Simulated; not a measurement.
# HfOs3: single points about a listed cell

A set of self-consistent runs on HfOs3 under random distortions, swapped elements, distortions that keep the symmetry, other functionals, to map its energy surface near the listed cell.

Method: DFT PBE, scalar-relativistic, plane waves, PAW.

### 1 Starting point

Symmetry: Pm-3m, No. 221, cubic system. Conventional cell: a = 3.974 Å, b = 3.974 Å, c = 3.974 Å, α = 90.00°, β = 90.00°, γ = 90.00°. Hf (site symmetry m-3m) is surrounded by 12 Os at 2.81 Å. Os (site symmetry 4/mmm) is surrounded by 4 Hf at 2.81 Å and 8 Os at 2.81 Å.

Structure file:

```cif
data_structure
_symmetry_space_group_name_H-M 'P 1'
_symmetry_Int_Tables_number 1
_cell_length_a 3.9736
_cell_length_b 3.9736
_cell_length_c 3.9736
_cell_angle_alpha 90.000
_cell_angle_beta 90.000
_cell_angle_gamma 90.000
_cell_volume 62.74
loop_
_atom_site_label
_atom_site_type_symbol
_atom_site_fract_x
_atom_site_fract_y
_atom_site_fract_z
_atom_site_occupancy
Hf1 Hf 0.00000 0.00000 0.00000 1
Os1 Os 0.50000 0.50000 0.00000 1
Os2 Os 0.50000 0.00000 0.50000 1
Os3 Os 0.00000 0.50000 0.50000 1
```

The structure comes from the Materials Project (structure only).

### 2 Functional and cell changed: r2SCAN

What differs from the listed cell: strain xx, yy, zz, yz, xz, xy = -3.2, -3.2, -3.2, +0.0, +0.0, +0.0 %.

File input.yaml:

```yaml
crystal:
  lattice:
    - [3.8462878412, 0.0, 0.0]
    - [0.0, 3.8462878412, 0.0]
    - [0.0, 0.0, 3.8462878412]
  atoms:
    - { symbol: Hf, position: [0.0, 0.0, 0.0] }
    - { symbol: Os, position: [0.5, 0.5, 0.0] }
    - { symbol: Os, position: [0.5, 0.0, 0.5] }
    - { symbol: Os, position: [0.0, 0.5, 0.5] }
basis:
  ecutwfc: 500
kpoints:
  mp_grid: { grid: [10, 10, 10] }
hamiltonian:
  xc: r2scan
scf:
  occupations: { method: gaussian, width: 0.1 }
output:
  forces: true
  stress: true
  eigenvalues: true
```

Run with:

```
dft run input.yaml --threads 1 --pin off --max-ram 1331MiB --backend cpu --events-out ev --progress --plain --runs-dir out
```

The log of the run (excerpt; [...] marks lines left out):

```text
Warning: RAYON_NUM_THREADS=1 ignored (pool sized by the plan → 1); use --threads N
[...]
Pseudopotentials: kind: paw
Pseudopotential: Hf, paw, valence charge 26, recommended cutoff 500 eV (meta_gga), Hf.paw
Pseudopotential: Os, paw, valence charge 16, recommended cutoff 500 eV (meta_gga), Os.paw
Functional definition: r2SCAN
[...]
Crystal: 4 atoms, lattice volume = 56.902 Å³
Basis set: ecut = 500 eV, 1419 PW (Γ), exchange–correlation on 120×120×120 points (64 copies of the dense FFT grid, shifted against one another)
Bands: 45, of which v1, the nominal top of the filled ones, is band 37 counted from 1 (36 counted from 0)
Symmetry: 48 space group operations
Space group: Pm-3m (ITA 221), of the structure as read, at distance tolerance 3.8e-5 Å
k-points: 56 of 1000
[...]
SCF iter   1: F=—  HF=-49925.779399 eV  |F-HF|=—  |Δ(HF+E_count)|=         —  Δρ=1.37e-2  dr2=9.42e-2  dr2_τ=1.33e-1  ethr=1.77e-3  ⟨swp⟩=5.4  Hψ=8234  notcnv=0  defer=32
[...]
SCF iter   8: F=-49925.858999 eV  HF=-49925.858999 eV  |F-HF|=2.16e-8  |Δ(HF+E_count)|=   2.19e-7  Δρ=4.37e-6  dr2=1.01e-8  dr2_τ=9.94e-10  ethr=1.35e-10  ⟨swp⟩=8.0  Hψ=10995  notcnv=0
[...]
SCF converged after 8 iterations
Free energy (F): -49925.858999 eV
[...]
E sigma→0 (E₀):  -49925.847699 eV
Entropy (-TS):   -0.022600 eV (-5.650 meV/atom)
Fermi energy:    26.448603 eV
[...]
--- Forces (eV/Å), atoms counted from 1 ---
  atom   1  Hf     0.00000000     0.00000000     0.00000000
  atom   2  Os    -0.00000000     0.00000000     0.00000000
  atom   3  Os     0.00000000    -0.00000000    -0.00000000
  atom   4  Os     0.00000000     0.00000000    -0.00000000
[...]
--- Stress (GPa, compression-positive) ---
       29.723861       0.000000       0.000000
        0.000000      29.723861       0.000000
       -0.000000       0.000000      29.723861
  P = ⅓ Tr σ = 29.7239 GPa (297.239 kbar)
--- Band table (eV; the first three rows and the last of 56) ---
[...]
```

Wall time 32 s (1 thread of an x86-64 CPU, shared host); peak memory 0.57 GiB.

### 3 A distortion that keeps the symmetry

What differs from the listed cell: strain xx, yy, zz, yz, xz, xy = +1.1, +1.1, +1.1, +0.0, +0.0, +0.0 %.

input.yaml: that of step 2 with these lines changed.

```diff
@@ -2,5 +2,5 @@
   lattice:
-    - [3.8462878412, 0.0, 0.0]
-    - [0.0, 3.8462878412, 0.0]
-    - [0.0, 0.0, 3.8462878412]
+    - [4.0160383671, 0.0, 0.0]
+    - [0.0, 4.0160383671, 0.0]
+    - [0.0, 0.0, 4.0160383671]
   atoms:
@@ -11,3 +11,3 @@
 basis:
-  ecutwfc: 500
+  ecutwfc: 420
 kpoints:
@@ -15,3 +15,3 @@
 hamiltonian:
-  xc: r2scan
+  xc: pbe
 scf:
@@ -22 +22,2 @@
   eigenvalues: true
+  populations: true
```

Run with:

```
dft run input.yaml --threads 1 --pin off --max-ram 1331MiB --backend cpu --events-out ev --progress --plain --runs-dir out
```

The log of the run (excerpt; [...] marks lines left out):

```text
Warning: RAYON_NUM_THREADS=1 ignored (pool sized by the plan → 1); use --threads N
[...]
Pseudopotentials: kind: paw
Pseudopotential: Hf, paw, valence charge 26, recommended cutoff 420 eV (normal), Hf.paw
Pseudopotential: Os, paw, valence charge 16, recommended cutoff 420 eV (normal), Os.paw
Functional definition: PBE
[...]
Crystal: 4 atoms, lattice volume = 64.773 Å³
Basis set: ecut = 420 eV, 1309 PW (Γ), exchange–correlation on 54×54×54 points (8 copies of the dense FFT grid, shifted against one another)
Bands: 45, of which v1, the nominal top of the filled ones, is band 37 counted from 1 (36 counted from 0)
Symmetry: 48 space group operations
Space group: Pm-3m (ITA 221), of the structure as read, at distance tolerance 4.0e-5 Å
k-points: 56 of 1000
[...]
SCF iter   1: F=—  HF=-49875.191552 eV  |F-HF|=—  |Δ(HF+E_count)|=         —  Δρ=5.57e-3  dr2=1.13e-2  ethr=1.77e-3  ⟨swp⟩=4.5  Hψ=7440  notcnv=0  defer=3
[...]
SCF converged after 7 iterations
Free energy (F): -49875.192239 eV
[...]
E sigma→0 (E₀):  -49875.178170 eV
Entropy (-TS):   -0.028138 eV (-7.034 meV/atom)
Fermi energy:    22.914851 eV
[...]
--- Forces (eV/Å), atoms counted from 1 ---
  atom   1  Hf     0.00000000    -0.00000000    -0.00000000
  atom   2  Os     0.00000000     0.00000000    -0.00000000
  atom   3  Os     0.00000000    -0.00000000    -0.00000000
  atom   4  Os     0.00000000     0.00000000     0.00000000
[...]
--- Stress (GPa, compression-positive) ---
       -7.866718       0.000000       0.000000
       -0.000000      -7.866718       0.000000
        0.000000       0.000000      -7.866718
  P = ⅓ Tr σ = -7.8667 GPa (-78.667 kbar)
--- Band table (eV; the first three rows and the last of 56) ---
[...]
--- Löwdin populations: 4 sites ---
  site symbol       q [e]
     0     Hf     26.0464
     1     Os     15.8028
     2     Os     15.8028
     3     Os     15.8028
  spilling = 0.007367 (of n_electrons = 74.000000)
```

Run time: 19 s. Hardware: 1 thread of an x86-64 CPU, shared host; peak memory 0.43 GiB.

Per atom:

```tsv
atom	Löwdin electrons
Hf1	26.05
Os2	15.80
Os3	15.80
Os4	15.80
```

The Löwdin counts miss 0.55 of the 74 electrons, which the atomic orbitals do not span, so they are no charges.

### 4 A change within the space group

What differs from the listed cell: strain xx, yy, zz, yz, xz, xy = +0.8, +0.8, +0.8, +0.0, +0.0, +0.0 %.

input.yaml: that of step 3 with these lines changed.

```diff
@@ -2,5 +2,5 @@
   lattice:
-    - [4.0160383671, 0.0, 0.0]
-    - [0.0, 4.0160383671, 0.0]
-    - [0.0, 0.0, 4.0160383671]
+    - [4.0034421787, 0.0, 0.0]
+    - [0.0, 4.0034421787, 0.0]
+    - [0.0, 0.0, 4.0034421787]
   atoms:
@@ -22,2 +22 @@
   eigenvalues: true
-  populations: true
```

Run with:

```
dft run input.yaml --threads 1 --pin off --max-ram 1331MiB --backend cpu --events-out ev --progress --plain --runs-dir out
```

The log of the run (excerpt; [...] marks lines left out):

```text
Warning: RAYON_NUM_THREADS=1 ignored (pool sized by the plan → 1); use --threads N
[...]
Pseudopotentials: kind: paw
Pseudopotential: Hf, paw, valence charge 26, recommended cutoff 420 eV (normal), Hf.paw
Pseudopotential: Os, paw, valence charge 16, recommended cutoff 420 eV (normal), Os.paw
Functional definition: PBE
[...]
Crystal: 4 atoms, lattice volume = 64.165 Å³
Basis set: ecut = 420 eV, 1237 PW (Γ), exchange–correlation on 54×54×54 points (8 copies of the dense FFT grid, shifted against one another)
Bands: 45, of which v1, the nominal top of the filled ones, is band 37 counted from 1 (36 counted from 0)
Symmetry: 48 space group operations
Space group: Pm-3m (ITA 221), of the structure as read, at distance tolerance 4.0e-5 Å
k-points: 56 of 1000
[...]
SCF iter   1: F=—  HF=-49875.216769 eV  |F-HF|=—  |Δ(HF+E_count)|=         —  Δρ=5.56e-3  dr2=1.10e-2  ethr=1.77e-3  ⟨swp⟩=4.6  Hψ=7466  notcnv=0  defer=3
[...]
SCF iter   7: F=-49875.217593 eV  HF=-49875.217593 eV  |F-HF|=4.07e-10  |Δ(HF+E_count)|=  1.46e-10  Δρ=3.21e-6  dr2=3.94e-9  ethr=1.35e-10  ⟨swp⟩=7.4  Hψ=8305  notcnv=0
[...]
SCF converged after 7 iterations
Free energy (F): -49875.217593 eV
[...]
E sigma→0 (E₀):  -49875.203648 eV
Entropy (-TS):   -0.027891 eV (-6.973 meV/atom)
Fermi energy:    23.170217 eV
[...]
--- Forces (eV/Å), atoms counted from 1 ---
  atom   1  Hf     0.00000000     0.00000000     0.00000000
  atom   2  Os     0.00000000    -0.00000000    -0.00000000
  atom   3  Os     0.00000000    -0.00000000    -0.00000000
  atom   4  Os     0.00000000    -0.00000000    -0.00000000
[...]
--- Stress (GPa, compression-positive) ---
       -5.473225       0.000000       0.000000
        0.000000      -5.473225       0.000000
        0.000000       0.000000      -5.473225
  P = ⅓ Tr σ = -5.4732 GPa (-54.732 kbar)
--- Band table (eV; the first three rows and the last of 56) ---
[...]
```

It took 14 s on 1 thread of an x86-64 CPU, shared host; peak memory 0.44 GiB.

### 5 A random distortion, cell strained

Against the listed cell: strain xx, yy, zz, yz, xz, xy = +2.0, +1.3, +1.3, +0.3, -0.3, +0.5 %; atoms moved by 0.10 Å root mean square, at most 0.12 Å.

File input.yaml:

```yaml
crystal:
  lattice:
    - [4.0543037595, 0.019867805, -0.0106888791]
    - [0.019867805, 4.0241444315, 0.0116822693]
    - [-0.0106888791, 0.0116822693, 4.0253364998]
  atoms:
    - { symbol: Hf, position: [0.0113298877, -0.0031281765, -0.0119741461] }
    - { symbol: Os, position: [0.4730669795, 0.5030803604, -0.0156660487] }
    - { symbol: Os, position: [0.5042455621, -0.0192195363, 0.5128675513] }
    - { symbol: Os, position: [0.0113600873, 0.519269869, 0.5147701268] }
basis:
  ecutwfc: 420
kpoints:
  mp_grid: { grid: [10, 10, 10] }
hamiltonian:
  xc: pbe
scf:
  occupations: { method: gaussian, width: 0.1 }
output:
  forces: true
  stress: true
  eigenvalues: true
  populations: true
```

Run with:

```
dft run input.yaml --threads 1 --pin off --max-ram 1331MiB --backend cpu --events-out ev --progress --plain --runs-dir out
```

The log of the run:

```text
Warning: RAYON_NUM_THREADS=1 ignored (pool sized by the plan → 1); use --threads N
Engine: dft, x86_64-unknown-linux-gnu
Pseudopotentials: kind: paw
Pseudopotential: Hf, paw, valence charge 26, recommended cutoff 420 eV (normal), Hf.paw
Pseudopotential: Os, paw, valence charge 16, recommended cutoff 420 eV (normal), Os.paw
Functional definition: PBE
  parameter kappa = 0.804
  parameter beta = 0.06672455060314922
  exchange = pbe_x(kappa = kappa, mu = beta*pi^2/3)
  correlation = pbe_c(beta = beta)
Crystal: 4 atoms, lattice volume = 65.671 Å³
Basis set: ecut = 420 eV, 1303 PW (Γ), exchange–correlation on 60×54×54 points (8 copies of the dense FFT grid, shifted against one another)
Bands: 45, of which v1, the nominal top of the filled ones, is band 37 counted from 1 (36 counted from 0)
Symmetry: 1 space group operations
Space group: P1 (ITA 1), of the structure as read, at distance tolerance 4.0e-5 Å
k-points: 504 of 1000 (time reversal used)
Non-local potential: Hf, projectors of the file, l = 0: 3, l = 1: 2, l = 2: 2, l = 3: 3
Non-local potential: Os, projectors of the file, l = 0: 3, l = 1: 2, l = 2: 2, l = 3: 1
PAW form: soft (Blöchl's): semilocal exchange-correlation on the pseudo side does not see the compensation charge
PAW one-centre angular grid: Hf, 590 points (default); XC on 64 Gauss nodes
PAW one-centre angular grid: Os, 590 points (default); XC on 64 Gauss nodes
Initial density: superposition of atomic densities (neutral atoms: chi_scale 0, normalization atom), corrected by the library's trained network
Initial wavefunctions: pseudopotential atomic-orbital guess
Functional: x = pbe(κ = 0.804, μ = 0.2195149727645171), c = pbe(β = 0.06672455060314922)
SCF iter   1: F=—  HF=-49874.872914 eV  |F-HF|=—  |Δ(HF+E_count)|=         —  Δρ=7.02e-3  dr2=1.60e-2  ethr=1.77e-3  ⟨swp⟩=4.5  Hψ=67141  notcnv=0  defer=3
preconditioner: auto → Kerker (q_TF=auto, 2.783 Å⁻¹)  [metal: Δε(μ)=0.001 eV  Ē_g=11.449 eV  σ=0.100 eV  W_gap=0.01  n_scr=26 (ndim 8)  ℏωp=31.7 eV  f_vac=0.000  D(μ)=5.37/eV (n_scr^D=80)]
SCF iter   2: F=—  HF=-49874.873863 eV  |F-HF|=—  |Δ(HF+E_count)|=   9.49e-4  Δρ=3.87e-3  dr2=5.01e-3  ethr=2.16e-5  ⟨swp⟩=2.0  Hψ=32541  notcnv=0  defer=181
SCF iter   3: F=—  HF=-49874.873602 eV  |F-HF|=—  |Δ(HF+E_count)|=   2.61e-4  Δρ=5.26e-4  dr2=1.68e-4  ethr=6.77e-6  ⟨swp⟩=2.0  Hψ=32418  notcnv=0  defer=181
SCF iter   4: F=—  HF=-49874.873487 eV  |F-HF|=—  |Δ(HF+E_count)|=   1.14e-4  Δρ=2.79e-4  dr2=4.93e-5  ethr=2.27e-7  ⟨swp⟩=2.2  Hψ=39182  notcnv=0  defer=181
SCF iter   5: F=—  HF=-49874.873476 eV  |F-HF|=—  |Δ(HF+E_count)|=   1.15e-5  Δρ=1.16e-4  dr2=9.38e-6  ethr=6.67e-8  ⟨swp⟩=2.1  Hψ=30143  notcnv=0  defer=181
SCF iter   6: F=—  HF=-49874.873474 eV  |F-HF|=—  |Δ(HF+E_count)|=   2.42e-6  Δρ=2.53e-5  dr2=4.36e-7  ethr=1.27e-8  ⟨swp⟩=2.0  Hψ=32221  notcnv=0  defer=181
```

It took 3.4 min on 1 thread of an x86-64 CPU, shared host.

Time ran out before the run ended; nothing from it is used below.

### 6 One element swapped, cell strained: Hf → Re, first probe

Against the listed cell: Re takes all sites of Hf, and lengths are scaled by 0.976 as a first guess of the size; strain xx, yy, zz, yz, xz, xy = -0.5, -0.5, -0.5, +0.0, +0.0, +0.0 %.

File input.yaml:

```yaml
crystal:
  lattice:
    - [3.8589677951, 0.0, 0.0]
    - [0.0, 3.8589677951, 0.0]
    - [0.0, 0.0, 3.8589677951]
  atoms:
    - { symbol: Re, position: [0.0, 0.0, 0.0] }
    - { symbol: Os, position: [0.5, 0.5, 0.0] }
    - { symbol: Os, position: [0.5, 0.0, 0.5] }
    - { symbol: Os, position: [0.0, 0.5, 0.5] }
basis:
  ecutwfc: 420
kpoints:
  mp_grid: { grid: [6, 6, 6] }
hamiltonian:
  xc: pbe
scf:
  occupations: { method: gaussian, width: 0.1 }
output:
  forces: true
  stress: true
  eigenvalues: true
```

Run with:

```
dft run input.yaml --threads 1 --pin off --max-ram 1331MiB --backend cpu --events-out ev --progress --plain --runs-dir out
```

The log of the run (excerpt; [...] marks lines left out):

```text
[...]
SCF converged after 6 iterations
Free energy (F): -45021.445723 eV
[...]
E sigma→0 (E₀):  -45021.441078 eV
Entropy (-TS):   -0.009290 eV (-2.323 meV/atom)
Fermi energy:    25.016378 eV
[...]
--- Forces (eV/Å), atoms counted from 1 ---
  atom   1  Re     0.00000000     0.00000000     0.00000000
  atom   2  Os     0.00000000    -0.00000000     0.00000000
  atom   3  Os     0.00000000    -0.00000000    -0.00000000
  atom   4  Os     0.00000000     0.00000000    -0.00000000
[...]
--- Stress (GPa, compression-positive) ---
        2.955282       0.000000      -0.000000
        0.000000       2.955282       0.000000
       -0.000000       0.000000       2.955282
  P = ⅓ Tr σ = 2.9553 GPa (29.553 kbar)
--- Band table (eV; the first three rows and the last of 20) ---
[...]
```

It took 4.8 s on 1 thread of an x86-64 CPU, shared host; peak memory 0.36 GiB.

### 7 Substitution of an element, cell strained: Hf → Re

input.yaml: that of step 6 with these lines changed.

```diff
@@ -13,3 +13,3 @@
 kpoints:
-  mp_grid: { grid: [6, 6, 6] }
+  mp_grid: { grid: [12, 12, 12] }
 hamiltonian:
```

Run with:

```
dft run input.yaml --threads 1 --pin off --max-ram 1331MiB --backend cpu --events-out ev --progress --plain --runs-dir out
```

The log of the run (excerpt; [...] marks lines left out):

```text
Warning: RAYON_NUM_THREADS=1 ignored (pool sized by the plan → 1); use --threads N
[...]
Pseudopotentials: kind: paw
Pseudopotential: Re, paw, valence charge 15, recommended cutoff 420 eV (normal), Re.paw
Pseudopotential: Os, paw, valence charge 16, recommended cutoff 420 eV (normal), Os.paw
Functional definition: PBE
[...]
Crystal: 4 atoms, lattice volume = 57.466 Å³
Basis set: ecut = 420 eV, 1141 PW (Γ), exchange–correlation on 54×54×54 points (8 copies of the dense FFT grid, shifted against one another)
Bands: 38, of which v1, the nominal top of the filled ones, is band 32 counted from 1 (31 counted from 0)
Symmetry: 48 space group operations
Space group: Pm-3m (ITA 221), of the structure as read, at distance tolerance 3.9e-5 Å
k-points: 84 of 1728
[...]
SCF iter   1: F=—  HF=-45021.437392 eV  |F-HF|=—  |Δ(HF+E_count)|=         —  Δρ=9.02e-3  dr2=8.31e-2  ethr=1.77e-3  ⟨swp⟩=5.1  Hψ=10433  notcnv=0
[...]
SCF iter   6: F=-45021.435422 eV  HF=-45021.435422 eV  |F-HF|=7.95e-9  |Δ(HF+E_count)|=   4.48e-8  Δρ=3.94e-6  dr2=1.25e-8  ethr=1.59e-10  ⟨swp⟩=6.5  Hψ=11160  notcnv=0
[...]
SCF converged after 6 iterations
Free energy (F): -45021.435422 eV
[...]
E sigma→0 (E₀):  -45021.427601 eV
Entropy (-TS):   -0.015642 eV (-3.911 meV/atom)
Fermi energy:    25.096442 eV
[...]
--- Forces (eV/Å), atoms counted from 1 ---
  atom   1  Re     0.00000000     0.00000000    -0.00000000
  atom   2  Os     0.00000000     0.00000000    -0.00000000
  atom   3  Os    -0.00000000    -0.00000000     0.00000000
  atom   4  Os     0.00000000     0.00000000     0.00000000
[...]
--- Stress (GPa, compression-positive) ---
        2.971779       0.000000       0.000000
        0.000000       2.971779       0.000000
        0.000000       0.000000       2.971779
  P = ⅓ Tr σ = 2.9718 GPa (29.718 kbar)
--- Band table (eV; the first three rows and the last of 84) ---
[...]
```

Run time: 15 s. Hardware: 1 thread of an x86-64 CPU, shared host; peak memory 0.44 GiB.

### 8 A change within the space group

The change: strain xx, yy, zz, yz, xz, xy = +4.5, +4.5, +4.5, +0.0, +0.0, +0.0 %.

File input.yaml:

```yaml
crystal:
  lattice:
    - [4.1542388187, 0.0, 0.0]
    - [0.0, 4.1542388187, 0.0]
    - [0.0, 0.0, 4.1542388187]
  atoms:
    - { symbol: Hf, position: [0.0, 0.0, 0.0] }
    - { symbol: Os, position: [0.5, 0.5, 0.0] }
    - { symbol: Os, position: [0.5, 0.0, 0.5] }
    - { symbol: Os, position: [0.0, 0.5, 0.5] }
basis:
  ecutwfc: 420
kpoints:
  mp_grid: { grid: [10, 10, 10] }
hamiltonian:
  xc: pbe
scf:
  occupations: { method: gaussian, width: 0.1 }
output:
  forces: true
  stress: true
  eigenvalues: true
```

Run with:

```
dft run input.yaml --threads 1 --pin off --max-ram 1331MiB --backend cpu --events-out ev --progress --plain --runs-dir out
```

The log of the run (excerpt; [...] marks lines left out):

```text
Warning: RAYON_NUM_THREADS=1 ignored (pool sized by the plan → 1); use --threads N
[...]
Pseudopotentials: kind: paw
Pseudopotential: Hf, paw, valence charge 26, recommended cutoff 420 eV (normal), Hf.paw
Pseudopotential: Os, paw, valence charge 16, recommended cutoff 420 eV (normal), Os.paw
Functional definition: PBE
[...]
Crystal: 4 atoms, lattice volume = 71.693 Å³
Basis set: ecut = 420 eV, 1365 PW (Γ), exchange–correlation on 60×60×60 points (8 copies of the dense FFT grid, shifted against one another)
Bands: 45, of which v1, the nominal top of the filled ones, is band 37 counted from 1 (36 counted from 0)
Symmetry: 48 space group operations
Space group: Pm-3m (ITA 221), of the structure as read, at distance tolerance 4.2e-5 Å
k-points: 56 of 1000
[...]
SCF iter   1: F=—  HF=-49874.382444 eV  |F-HF|=—  |Δ(HF+E_count)|=         —  Δρ=6.54e-3  dr2=1.79e-2  ethr=1.77e-3  ⟨swp⟩=4.2  Hψ=7409  notcnv=0
[...]
SCF iter   7: F=-49874.381227 eV  HF=-49874.381227 eV  |F-HF|=1.02e-8  |Δ(HF+E_count)|=   3.52e-8  Δρ=6.52e-6  dr2=1.62e-8  ethr=1.35e-10  ⟨swp⟩=7.1  Hψ=8852  notcnv=0
[...]
SCF converged after 7 iterations
Free energy (F): -49874.381227 eV
[...]
E sigma→0 (E₀):  -49874.365709 eV
Entropy (-TS):   -0.031035 eV (-7.759 meV/atom)
Fermi energy:    20.307197 eV
[...]
--- Forces (eV/Å), atoms counted from 1 ---
  atom   1  Hf    -0.00000000    -0.00000000     0.00000000
  atom   2  Os     0.00000000     0.00000000     0.00000000
  atom   3  Os     0.00000000    -0.00000000     0.00000000
  atom   4  Os     0.00000000    -0.00000000     0.00000000
[...]
--- Stress (GPa, compression-positive) ---
      -27.638081       0.000000      -0.000000
       -0.000000     -27.638081       0.000000
        0.000000       0.000000     -27.638081
  P = ⅓ Tr σ = -27.6381 GPa (-276.381 kbar)
--- Band table (eV; the first three rows and the last of 56) ---
[...]
```

Run time: 15 s. Hardware: 1 thread of an x86-64 CPU, shared host; peak memory 0.45 GiB.

### 9 Summary of results

```
step                                                case  energy (meV/atom)  pressure (GPa)  largest force (eV/Å)  gap on the mesh (eV)
   2                 functional and cell changed: r2SCAN                n/a            29.7                  0.00                  0.00
   3                a distortion that keeps the symmetry               +0.0            -7.9                  0.00                  0.00
   4                     a change within the space group               -6.4            -5.5                  0.00                  0.00
   5                  a random distortion, cell strained            timeout                                                            
   7  substitution of an element, cell strained: Hf → Re                n/a             3.0                  0.00                  0.00
   8                     a change within the space group             +203.1           -27.6                  0.00                  0.00
```

Energies are counted from step 3, with the smearing taken to zero. Other atoms or functionals have another zero of energy (n/a). A gap of 0.00 means none on the mesh at this level.

The distorted cells of the listed formula and level show no gap on the mesh. Spin-orbit coupling is left out for Hf, Os, Re.
